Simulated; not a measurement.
# GaPNH (singlet): B3LYP, BHLYP, CAM-B3LYP over a scan of the distance Ga1–P2, cc-pVDZ

Aim: run GaPNH (singlet) with these functionals over a scan of the distance Ga1–P2, and hold them against the top wave-function level at the same points.

Method: cc-pVDZ, all electrons in the functionals; program: unnamed code, Gaussian basis.

Plan: B3LYP, BHLYP, CAM-B3LYP, at 2.279 Å; 2.643 Å; 2.869 Å; 3.233 Å; 3.506 Å; 3.902 Å; 4.699 Å; 5.405 Å; 6.253 Å; 7.694 Å; 9.539 Å.

23 further runs of the same task are left out: 2 for a known fault of the program, 19 that didn't finish, 2 set aside as unsound or not needed.

## (1) What is computed

The geometry derives from a PBE0/def2-TZVP stationary point (not a proven minimum). One bond is set to the value named and the two fragments are kept rigid. No spin-orbit coupling is included. The filled d shell of Ga may be among the frozen orbitals whatever the setting's name suggests; the logs give the count.

4 atoms, charge 0, spin multiplicity 1.

Atoms are counted from 1 here; the program's logs count them from 0.

Bond lengths: Ga1–H4 1.712 Å, P2–N3 1.484 Å.

Coordinates:

```xyz
4
GaHNP
Ga    0.0000   -0.3534    2.0468
P     0.0000   -0.5147   -0.8174
N     0.0000   -0.1539   -2.2567
H     0.0000    1.0220    1.0273
```

No dispersion term is added. B3LYP takes the VWN-RPA correlation.

The geometry shown and the zero of energy belong to the point 2.869 Å. The yardstick, UCCSD(T), and other wave-function levels (R restricted, U unrestricted, valence and pair active spaces) come from earlier runs.

## (2) B3LYP, 2.279 Å

Input file in.yaml:

```yaml
crystal:
  periodic: [false, false, false]
  atoms:
    - {symbol: Ga, position_ang: [-0.000001, -0.005852, 1.067623]}
    - {symbol: P, position_ang: [-0.000001, -0.133977, -1.207773]}
    - {symbol: N, position_ang: [0.000007, 0.226843, -2.647097]}
    - {symbol: H, position_ang: [0.000024, 1.369613, 0.048103]}
basis:
  gaussian: {orbitals: cc-pVDZ}
magnetization: {spin_polarized: true, initial_magnetization: 0}
hamiltonian: {xc: {name: B3LYP}}
```

The run is started by

```sh
> dft run in.yaml --threads 1 --pin off --events-out ev --progress --plain --max-ram 2393MiB
```

The log of the run, cut to the lines that bear on the results:

```text
Functional definition: B3LYP
  name "B3LYP"
  cite "Stephens, Devlin, Chabalowski & Frisch, J. Phys. Chem. 98, 11623 (1994) doi:10.1021/j100096a001"
  cite "Becke, Phys. Rev. A 38, 3098 (1988) doi:10.1103/PhysRevA.38.3098"
  cite "Lee, Yang & Parr, Phys. Rev. B 37, 785 (1988) doi:10.1103/PhysRevB.37.785"
  cite "Vosko, Wilk & Nusair, Can. J. Phys. 58, 1200 (1980) doi:10.1139/p80-159"
[...]
695 factors; integrals over basis functions are off by at most 1.2e-3 eV
[...]
mean field -63171.09422685 eV, -2321.4948939311 hartree, gradient 1.9e-5 eV, S^2 0.000000; 1 other end points of the search recorded, 0 dependent functions left out
reference -63171.09442284 eV, -2321.4949011337 hartree; 27, 27 occupied and 37, 37 virtual orbitals, 695 factors
Total energy: -63171.09442284 eV, -2321.4949011337 hartree
```

It took 2 s on 1 thread of Intel Xeon 6975P-C, shared host.

From the report: ⟨S²⟩ of the determinant 0.000 (pure singlet: 0.00).

## (3) B3LYP, 2.643 Å

Input file in.yaml:

```yaml
crystal:
  periodic: [false, false, false]
  atoms:
    - {symbol: Ga, position_ang: [0.000000, 0.002103, 1.208897]}
    - {symbol: P, position_ang: [-0.000003, -0.146486, -1.429923]}
    - {symbol: N, position_ang: [0.000005, 0.214334, -2.869247]}
    - {symbol: H, position_ang: [0.000027, 1.377568, 0.189377]}
basis:
  gaussian: {orbitals: cc-pVDZ}
magnetization: {spin_polarized: true, initial_magnetization: 0}
hamiltonian: {xc: {name: B3LYP}}
```

Launched as before.

The log of the run, cut to the lines that bear on the results:

```text
Functional definition: B3LYP
  name "B3LYP"
  cite "Stephens, Devlin, Chabalowski & Frisch, J. Phys. Chem. 98, 11623 (1994) doi:10.1021/j100096a001"
  cite "Becke, Phys. Rev. A 38, 3098 (1988) doi:10.1103/PhysRevA.38.3098"
  cite "Lee, Yang & Parr, Phys. Rev. B 37, 785 (1988) doi:10.1103/PhysRevB.37.785"
  cite "Vosko, Wilk & Nusair, Can. J. Phys. 58, 1200 (1980) doi:10.1139/p80-159"
[...]
694 factors; integrals over basis functions are off by at most 1.0e-3 eV
[...]
mean field -63171.66439874 eV, -2321.5158473616 hartree, gradient 8.5e-6 eV, S^2 0.000000; 0 other end points of the search recorded, 0 dependent functions left out
reference -63171.66460367 eV, -2321.5158548928 hartree; 27, 27 occupied and 37, 37 virtual orbitals, 694 factors
Total energy: -63171.66460367 eV, -2321.5158548928 hartree
```

Wall time 2.4 s (1 thread of Intel Xeon 6975P-C, shared host).

From the report: ⟨S²⟩ of the determinant 0.000 (pure singlet: 0.00).

## (4) B3LYP, 2.869 Å

Input file in.yaml:

```yaml
crystal:
  periodic: [false, false, false]
  atoms:
    - {symbol: Ga, position_ang: [0.000013, -0.353433, 2.046784]}
    - {symbol: P, position_ang: [-0.000005, -0.514710, -0.817362]}
    - {symbol: N, position_ang: [0.000032, -0.153890, -2.256686]}
    - {symbol: H, position_ang: [-0.000039, 1.022032, 1.027264]}
basis:
  gaussian: {orbitals: cc-pVDZ}
magnetization: {spin_polarized: true, initial_magnetization: 0}
hamiltonian: {xc: {name: B3LYP}}
```

Same command.

The log of the run, cut to the lines that bear on the results:

```text
Functional definition: B3LYP
  name "B3LYP"
  cite "Stephens, Devlin, Chabalowski & Frisch, J. Phys. Chem. 98, 11623 (1994) doi:10.1021/j100096a001"
  cite "Becke, Phys. Rev. A 38, 3098 (1988) doi:10.1103/PhysRevA.38.3098"
  cite "Lee, Yang & Parr, Phys. Rev. B 37, 785 (1988) doi:10.1103/PhysRevB.37.785"
  cite "Vosko, Wilk & Nusair, Can. J. Phys. 58, 1200 (1980) doi:10.1139/p80-159"
[...]
694 factors; integrals over basis functions are off by at most 1.0e-3 eV
[...]
mean field -63171.76533896 eV, -2321.5195568463 hartree, gradient 2.1e-5 eV, S^2 0.000000; 0 other end points of the search recorded, 0 dependent functions left out
reference -63171.76554636 eV, -2321.5195644682 hartree; 27, 27 occupied and 37, 37 virtual orbitals, 694 factors
Total energy: -63171.76554636 eV, -2321.5195644682 hartree
```

Wall time 3.3 s (1 thread of Intel Xeon 6975P-C, shared host).

From the report: ⟨S²⟩ of the determinant 0.000 (pure singlet: 0.00).

## (5) B3LYP, 3.233 Å

Input file in.yaml:

```yaml
crystal:
  periodic: [false, false, false]
  atoms:
    - {symbol: Ga, position_ang: [0.000014, -0.343192, 2.228654]}
    - {symbol: P, position_ang: [-0.000006, -0.524951, -0.999232]}
    - {symbol: N, position_ang: [0.000031, -0.164131, -2.438556]}
    - {symbol: H, position_ang: [-0.000038, 1.032273, 1.209134]}
basis:
  gaussian: {orbitals: cc-pVDZ}
magnetization: {spin_polarized: true, initial_magnetization: 0}
hamiltonian: {xc: {name: B3LYP}}
```

Launched as before.

The log of the run, cut to the lines that bear on the results:

```text
Functional definition: B3LYP
  name "B3LYP"
  cite "Stephens, Devlin, Chabalowski & Frisch, J. Phys. Chem. 98, 11623 (1994) doi:10.1021/j100096a001"
  cite "Becke, Phys. Rev. A 38, 3098 (1988) doi:10.1103/PhysRevA.38.3098"
  cite "Lee, Yang & Parr, Phys. Rev. B 37, 785 (1988) doi:10.1103/PhysRevB.37.785"
  cite "Vosko, Wilk & Nusair, Can. J. Phys. 58, 1200 (1980) doi:10.1139/p80-159"
[...]
696 factors; integrals over basis functions are off by at most 1.0e-3 eV
[...]
mean field -63171.81139117 eV, -2321.5212492337 hartree, gradient 6.9e-6 eV, S^2 0.000000; 0 other end points of the search recorded, 0 dependent functions left out
reference -63171.81160265 eV, -2321.5212570057 hartree; 27, 27 occupied and 37, 37 virtual orbitals, 696 factors
Total energy: -63171.81160265 eV, -2321.5212570057 hartree
```

Wall time 1.7 s (1 thread of Intel Xeon 6975P-C, shared host).

From the report: ⟨S²⟩ of the determinant 0.000 (pure singlet: 0.00).

From 2.869 Å: -4.4 kJ/mol.

## (6) B3LYP, 3.506 Å

Input file in.yaml:

```yaml
crystal:
  periodic: [false, false, false]
  atoms:
    - {symbol: Ga, position_ang: [0.000015, -0.335518, 2.364938]}
    - {symbol: P, position_ang: [-0.000007, -0.532625, -1.135516]}
    - {symbol: N, position_ang: [0.000030, -0.171805, -2.574840]}
    - {symbol: H, position_ang: [-0.000037, 1.039947, 1.345418]}
basis:
  gaussian: {orbitals: cc-pVDZ}
magnetization: {spin_polarized: true, initial_magnetization: 0}
hamiltonian: {xc: {name: B3LYP}}
```

Launched as before.

The log of the run, cut to the lines that bear on the results:

```text
Functional definition: B3LYP
  name "B3LYP"
  cite "Stephens, Devlin, Chabalowski & Frisch, J. Phys. Chem. 98, 11623 (1994) doi:10.1021/j100096a001"
  cite "Becke, Phys. Rev. A 38, 3098 (1988) doi:10.1103/PhysRevA.38.3098"
  cite "Lee, Yang & Parr, Phys. Rev. B 37, 785 (1988) doi:10.1103/PhysRevB.37.785"
  cite "Vosko, Wilk & Nusair, Can. J. Phys. 58, 1200 (1980) doi:10.1139/p80-159"
[...]
697 factors; integrals over basis functions are off by at most 1.0e-3 eV
[...]
mean field -63171.81396508 eV, -2321.5213438232 hartree, gradient 6.8e-5 eV, S^2 0.000000; 0 other end points of the search recorded, 0 dependent functions left out
reference -63171.81418125 eV, -2321.5213517672 hartree; 27, 27 occupied and 37, 37 virtual orbitals, 697 factors
Total energy: -63171.81418125 eV, -2321.5213517672 hartree
```

Run time: 1.7 s. Hardware: 1 thread of Intel Xeon 6975P-C, shared host.

From the report: ⟨S²⟩ of the determinant 0.000 (pure singlet: 0.00).

From 2.869 Å: -4.7 kJ/mol.

## (7) B3LYP, 3.902 Å

Input file in.yaml:

```yaml
crystal:
  periodic: [false, false, false]
  atoms:
    - {symbol: Ga, position_ang: [0.000016, -0.324386, 2.562625]}
    - {symbol: P, position_ang: [-0.000008, -0.543756, -1.333203]}
    - {symbol: N, position_ang: [0.000029, -0.182936, -2.772527]}
    - {symbol: H, position_ang: [-0.000036, 1.051079, 1.543105]}
basis:
  gaussian: {orbitals: cc-pVDZ}
magnetization: {spin_polarized: true, initial_magnetization: 0}
hamiltonian: {xc: {name: B3LYP}}
```

The command is unchanged.

The log of the run, cut to the lines that bear on the results:

```text
Functional definition: B3LYP
  name "B3LYP"
  cite "Stephens, Devlin, Chabalowski & Frisch, J. Phys. Chem. 98, 11623 (1994) doi:10.1021/j100096a001"
  cite "Becke, Phys. Rev. A 38, 3098 (1988) doi:10.1103/PhysRevA.38.3098"
  cite "Lee, Yang & Parr, Phys. Rev. B 37, 785 (1988) doi:10.1103/PhysRevB.37.785"
  cite "Vosko, Wilk & Nusair, Can. J. Phys. 58, 1200 (1980) doi:10.1139/p80-159"
[...]
698 factors; integrals over basis functions are off by at most 1.0e-3 eV
[...]
mean field -63171.80577448 eV, -2321.5210428244 hartree, gradient 1.1e-5 eV, S^2 0.000000; 0 other end points of the search recorded, 0 dependent functions left out
reference -63171.80599917 eV, -2321.5210510816 hartree; 27, 27 occupied and 37, 37 virtual orbitals, 698 factors
Total energy: -63171.80599917 eV, -2321.5210510816 hartree
```

Run time: 1.7 s. Hardware: 1 thread of Intel Xeon 6975P-C, shared host.

From the report: ⟨S²⟩ of the determinant 0.000 (pure singlet: 0.00).

From 2.869 Å: -3.9 kJ/mol.

## (8) B3LYP, 4.699 Å

Input file in.yaml:

```yaml
crystal:
  periodic: [false, false, false]
  atoms:
    - {symbol: Ga, position_ang: [0.000018, -0.301983, 2.960495]}
    - {symbol: P, position_ang: [-0.000011, -0.566160, -1.731073]}
    - {symbol: N, position_ang: [0.000026, -0.205340, -3.170397]}
    - {symbol: H, position_ang: [-0.000034, 1.073482, 1.940975]}
basis:
  gaussian: {orbitals: cc-pVDZ}
magnetization: {spin_polarized: true, initial_magnetization: 0}
hamiltonian: {xc: {name: B3LYP}}
```

Same command.

The log of the run, cut to the lines that bear on the results:

```text
Functional definition: B3LYP
  name "B3LYP"
  cite "Stephens, Devlin, Chabalowski & Frisch, J. Phys. Chem. 98, 11623 (1994) doi:10.1021/j100096a001"
  cite "Becke, Phys. Rev. A 38, 3098 (1988) doi:10.1103/PhysRevA.38.3098"
  cite "Lee, Yang & Parr, Phys. Rev. B 37, 785 (1988) doi:10.1103/PhysRevB.37.785"
  cite "Vosko, Wilk & Nusair, Can. J. Phys. 58, 1200 (1980) doi:10.1139/p80-159"
[...]
697 factors; integrals over basis functions are off by at most 1.1e-3 eV
[...]
mean field -63171.79042407 eV, -2321.5204787070 hartree, gradient 6.2e-5 eV, S^2 0.000000; 0 other end points of the search recorded, 0 dependent functions left out
reference -63171.79066121 eV, -2321.5204874217 hartree; 27, 27 occupied and 37, 37 virtual orbitals, 697 factors
Total energy: -63171.79066121 eV, -2321.5204874217 hartree
```

It took 1.5 s on 1 thread of Intel Xeon 6975P-C, shared host.

From the report: ⟨S²⟩ of the determinant 0.000 (pure singlet: 0.00).

From 2.869 Å: -2.4 kJ/mol.

## (9) B3LYP, 5.405 Å

Input file in.yaml:

```yaml
crystal:
  periodic: [false, false, false]
  atoms:
    - {symbol: Ga, position_ang: [0.000021, -0.282137, 3.312937]}
    - {symbol: P, position_ang: [-0.000013, -0.586005, -2.083515]}
    - {symbol: N, position_ang: [0.000024, -0.225185, -3.522839]}
    - {symbol: H, position_ang: [-0.000031, 1.093328, 2.293417]}
basis:
  gaussian: {orbitals: cc-pVDZ}
magnetization: {spin_polarized: true, initial_magnetization: 0}
hamiltonian: {xc: {name: B3LYP}}
```

The command is unchanged.

The log of the run, cut to the lines that bear on the results:

```text
Functional definition: B3LYP
  name "B3LYP"
  cite "Stephens, Devlin, Chabalowski & Frisch, J. Phys. Chem. 98, 11623 (1994) doi:10.1021/j100096a001"
  cite "Becke, Phys. Rev. A 38, 3098 (1988) doi:10.1103/PhysRevA.38.3098"
  cite "Lee, Yang & Parr, Phys. Rev. B 37, 785 (1988) doi:10.1103/PhysRevB.37.785"
  cite "Vosko, Wilk & Nusair, Can. J. Phys. 58, 1200 (1980) doi:10.1139/p80-159"
[...]
696 factors; integrals over basis functions are off by at most 1.1e-3 eV
[...]
mean field -63171.78654910 eV, -2321.5203363045 hartree, gradient 7.1e-5 eV, S^2 0.000000; 0 other end points of the search recorded, 0 dependent functions left out
reference -63171.78679861 eV, -2321.5203454741 hartree; 27, 27 occupied and 37, 37 virtual orbitals, 696 factors
Total energy: -63171.78679861 eV, -2321.5203454741 hartree
```

It took 1.6 s on 1 thread of Intel Xeon 6975P-C, shared host.

From the report: ⟨S²⟩ of the determinant 0.000 (pure singlet: 0.00).

From 2.869 Å: -2.1 kJ/mol.

## (10) B3LYP, 6.253 Å

Input file in.yaml:

```yaml
crystal:
  periodic: [false, false, false]
  atoms:
    - {symbol: Ga, position_ang: [0.000023, -0.258300, 3.736266]}
    - {symbol: P, position_ang: [-0.000016, -0.609843, -2.506844]}
    - {symbol: N, position_ang: [0.000021, -0.249023, -3.946168]}
    - {symbol: H, position_ang: [-0.000029, 1.117165, 2.716746]}
basis:
  gaussian: {orbitals: cc-pVDZ}
magnetization: {spin_polarized: true, initial_magnetization: 0}
hamiltonian: {xc: {name: B3LYP}}
```

Same command.

The log of the run, cut to the lines that bear on the results:

```text
Functional definition: B3LYP
  name "B3LYP"
  cite "Stephens, Devlin, Chabalowski & Frisch, J. Phys. Chem. 98, 11623 (1994) doi:10.1021/j100096a001"
  cite "Becke, Phys. Rev. A 38, 3098 (1988) doi:10.1103/PhysRevA.38.3098"
  cite "Lee, Yang & Parr, Phys. Rev. B 37, 785 (1988) doi:10.1103/PhysRevB.37.785"
  cite "Vosko, Wilk & Nusair, Can. J. Phys. 58, 1200 (1980) doi:10.1139/p80-159"
[...]
696 factors; integrals over basis functions are off by at most 1.1e-3 eV
[...]
mean field -63171.78644631 eV, -2321.5203325272 hartree, gradient 6.7e-5 eV, S^2 0.000000; 0 other end points of the search recorded, 0 dependent functions left out
reference -63171.78671225 eV, -2321.5203423002 hartree; 27, 27 occupied and 37, 37 virtual orbitals, 696 factors
Total energy: -63171.78671225 eV, -2321.5203423002 hartree
```

It took 1.5 s on 1 thread of Intel Xeon 6975P-C, shared host.

From the report: ⟨S²⟩ of the determinant 0.000 (pure singlet: 0.00).

From 2.869 Å: -2.0 kJ/mol.

## (11) B3LYP, 7.694 Å

Input file in.yaml:

```yaml
crystal:
  periodic: [false, false, false]
  atoms:
    - {symbol: Ga, position_ang: [0.000028, -0.217793, 4.455627]}
    - {symbol: P, position_ang: [-0.000020, -0.650349, -3.226205]}
    - {symbol: N, position_ang: [0.000017, -0.289529, -4.665529]}
    - {symbol: H, position_ang: [-0.000024, 1.157672, 3.436107]}
basis:
  gaussian: {orbitals: cc-pVDZ}
magnetization: {spin_polarized: true, initial_magnetization: 0}
hamiltonian: {xc: {name: B3LYP}}
```

Same command.

The log of the run, cut to the lines that bear on the results:

```text
Functional definition: B3LYP
  name "B3LYP"
  cite "Stephens, Devlin, Chabalowski & Frisch, J. Phys. Chem. 98, 11623 (1994) doi:10.1021/j100096a001"
  cite "Becke, Phys. Rev. A 38, 3098 (1988) doi:10.1103/PhysRevA.38.3098"
  cite "Lee, Yang & Parr, Phys. Rev. B 37, 785 (1988) doi:10.1103/PhysRevB.37.785"
  cite "Vosko, Wilk & Nusair, Can. J. Phys. 58, 1200 (1980) doi:10.1139/p80-159"
[...]
696 factors; integrals over basis functions are off by at most 1.1e-3 eV
[...]
mean field -63171.78711207 eV, -2321.5203569933 hartree, gradient 6.9e-5 eV, S^2 0.000000; 0 other end points of the search recorded, 0 dependent functions left out
reference -63171.78740308 eV, -2321.5203676878 hartree; 27, 27 occupied and 37, 37 virtual orbitals, 696 factors
Total energy: -63171.78740308 eV, -2321.5203676878 hartree
```

Run time: 1.3 s. Hardware: 1 thread of Intel Xeon 6975P-C, shared host.

From the report: ⟨S²⟩ of the determinant 0.000 (pure singlet: 0.00).

From 2.869 Å: -2.1 kJ/mol.

## (12) B3LYP, 9.539 Å

Input file in.yaml:

```yaml
crystal:
  periodic: [false, false, false]
  atoms:
    - {symbol: Ga, position_ang: [0.000034, -0.165931, 5.376668]}
    - {symbol: P, position_ang: [-0.000026, -0.702212, -4.147246]}
    - {symbol: N, position_ang: [0.000011, -0.341392, -5.586570]}
    - {symbol: H, position_ang: [-0.000018, 1.209534, 4.357148]}
basis:
  gaussian: {orbitals: cc-pVDZ}
magnetization: {spin_polarized: true, initial_magnetization: 0}
hamiltonian: {xc: {name: B3LYP}}
```

The command is unchanged.

The log of the run, cut to the lines that bear on the results:

```text
Functional definition: B3LYP
  name "B3LYP"
  cite "Stephens, Devlin, Chabalowski & Frisch, J. Phys. Chem. 98, 11623 (1994) doi:10.1021/j100096a001"
  cite "Becke, Phys. Rev. A 38, 3098 (1988) doi:10.1103/PhysRevA.38.3098"
  cite "Lee, Yang & Parr, Phys. Rev. B 37, 785 (1988) doi:10.1103/PhysRevB.37.785"
  cite "Vosko, Wilk & Nusair, Can. J. Phys. 58, 1200 (1980) doi:10.1139/p80-159"
[...]
696 factors; integrals over basis functions are off by at most 1.1e-3 eV
[...]
mean field -63171.78733506 eV, -2321.5203651880 hartree, gradient 7.4e-5 eV, S^2 0.000000; 0 other end points of the search recorded, 0 dependent functions left out
reference -63171.78764849 eV, -2321.5203767065 hartree; 27, 27 occupied and 37, 37 virtual orbitals, 696 factors
Total energy: -63171.78764849 eV, -2321.5203767065 hartree
```

It took 1.5 s on 1 thread of Intel Xeon 6975P-C, shared host.

From the report: ⟨S²⟩ of the determinant 0.000 (pure singlet: 0.00).

From 2.869 Å: -2.1 kJ/mol.

## (13) BHLYP, 2.279 Å

Input file in.yaml:

```yaml
crystal:
  periodic: [false, false, false]
  atoms:
    - {symbol: Ga, position_ang: [-0.000001, -0.005852, 1.067623]}
    - {symbol: P, position_ang: [-0.000001, -0.133977, -1.207773]}
    - {symbol: N, position_ang: [0.000007, 0.226843, -2.647097]}
    - {symbol: H, position_ang: [0.000024, 1.369613, 0.048103]}
basis:
  gaussian: {orbitals: cc-pVDZ}
magnetization: {spin_polarized: true, initial_magnetization: 0}
hamiltonian: {xc: {name: BHLYP}}
```

The command is unchanged.

The log of the run, cut to the lines that bear on the results:

```text
Functional definition: BHLYP
  name "BHLYP"
  cite "Becke, J. Chem. Phys. 98, 1372 (1993) doi:10.1063/1.464304"
  cite "Becke, Phys. Rev. A 38, 3098 (1988) doi:10.1103/PhysRevA.38.3098"
  cite "Lee, Yang & Parr, Phys. Rev. B 37, 785 (1988) doi:10.1103/PhysRevB.37.785"
[...]
695 factors; integrals over basis functions are off by at most 1.2e-3 eV
[...]
mean field -63167.23791236 eV, -2321.3531769876 hartree, gradient 1.5e-5 eV, S^2 0.000000; 3 other end points of the search recorded, 0 dependent functions left out
reference -63167.23804556 eV, -2321.3531818825 hartree; 27, 27 occupied and 37, 37 virtual orbitals, 695 factors
Total energy: -63167.23804556 eV, -2321.3531818825 hartree
```

Wall time 2.6 s (1 thread of Intel Xeon 6975P-C, shared host).

From the report: ⟨S²⟩ of the determinant 0.000 (pure singlet: 0.00).

## (14) BHLYP, 2.643 Å

Input file in.yaml:

```yaml
crystal:
  periodic: [false, false, false]
  atoms:
    - {symbol: Ga, position_ang: [0.000000, 0.002103, 1.208897]}
    - {symbol: P, position_ang: [-0.000003, -0.146486, -1.429923]}
    - {symbol: N, position_ang: [0.000005, 0.214334, -2.869247]}
    - {symbol: H, position_ang: [0.000027, 1.377568, 0.189377]}
basis:
  gaussian: {orbitals: cc-pVDZ}
magnetization: {spin_polarized: true, initial_magnetization: 0}
hamiltonian: {xc: {name: BHLYP}}
```

Same command.

The log of the run, cut to the lines that bear on the results:

```text
Functional definition: BHLYP
  name "BHLYP"
  cite "Becke, J. Chem. Phys. 98, 1372 (1993) doi:10.1063/1.464304"
  cite "Becke, Phys. Rev. A 38, 3098 (1988) doi:10.1103/PhysRevA.38.3098"
  cite "Lee, Yang & Parr, Phys. Rev. B 37, 785 (1988) doi:10.1103/PhysRevB.37.785"
[...]
694 factors; integrals over basis functions are off by at most 1.0e-3 eV
[...]
mean field -63167.82519275 eV, -2321.3747591437 hartree, gradient 8.5e-6 eV, S^2 0.000000; 2 other end points of the search recorded, 0 dependent functions left out
reference -63167.82533204 eV, -2321.3747642628 hartree; 27, 27 occupied and 37, 37 virtual orbitals, 694 factors
Total energy: -63167.82533204 eV, -2321.3747642628 hartree
```

It took 2.8 s on 1 thread of Intel Xeon 6975P-C, shared host.

From the report: ⟨S²⟩ of the determinant 0.000 (pure singlet: 0.00).

## (15) BHLYP, 2.869 Å

Input file in.yaml:

```yaml
crystal:
  periodic: [false, false, false]
  atoms:
    - {symbol: Ga, position_ang: [0.000013, -0.353433, 2.046784]}
    - {symbol: P, position_ang: [-0.000005, -0.514710, -0.817362]}
    - {symbol: N, position_ang: [0.000032, -0.153890, -2.256686]}
    - {symbol: H, position_ang: [-0.000039, 1.022032, 1.027264]}
basis:
  gaussian: {orbitals: cc-pVDZ}
magnetization: {spin_polarized: true, initial_magnetization: 0}
hamiltonian: {xc: {name: BHLYP}}
```

Launched as before.

The log of the run, cut to the lines that bear on the results:

```text
Functional definition: BHLYP
  name "BHLYP"
  cite "Becke, J. Chem. Phys. 98, 1372 (1993) doi:10.1063/1.464304"
  cite "Becke, Phys. Rev. A 38, 3098 (1988) doi:10.1103/PhysRevA.38.3098"
  cite "Lee, Yang & Parr, Phys. Rev. B 37, 785 (1988) doi:10.1103/PhysRevB.37.785"
[...]
694 factors; integrals over basis functions are off by at most 1.0e-3 eV
[...]
mean field -63167.95876675 eV, -2321.3796678976 hartree, gradient 7.4e-6 eV, S^2 0.000000; 2 other end points of the search recorded, 0 dependent functions left out
reference -63167.95890792 eV, -2321.3796730857 hartree; 27, 27 occupied and 37, 37 virtual orbitals, 694 factors
Total energy: -63167.95890792 eV, -2321.3796730857 hartree
```

Wall time 2.5 s (1 thread of Intel Xeon 6975P-C, shared host).

From the report: ⟨S²⟩ of the determinant 0.000 (pure singlet: 0.00).

[end of part 1 of 3]
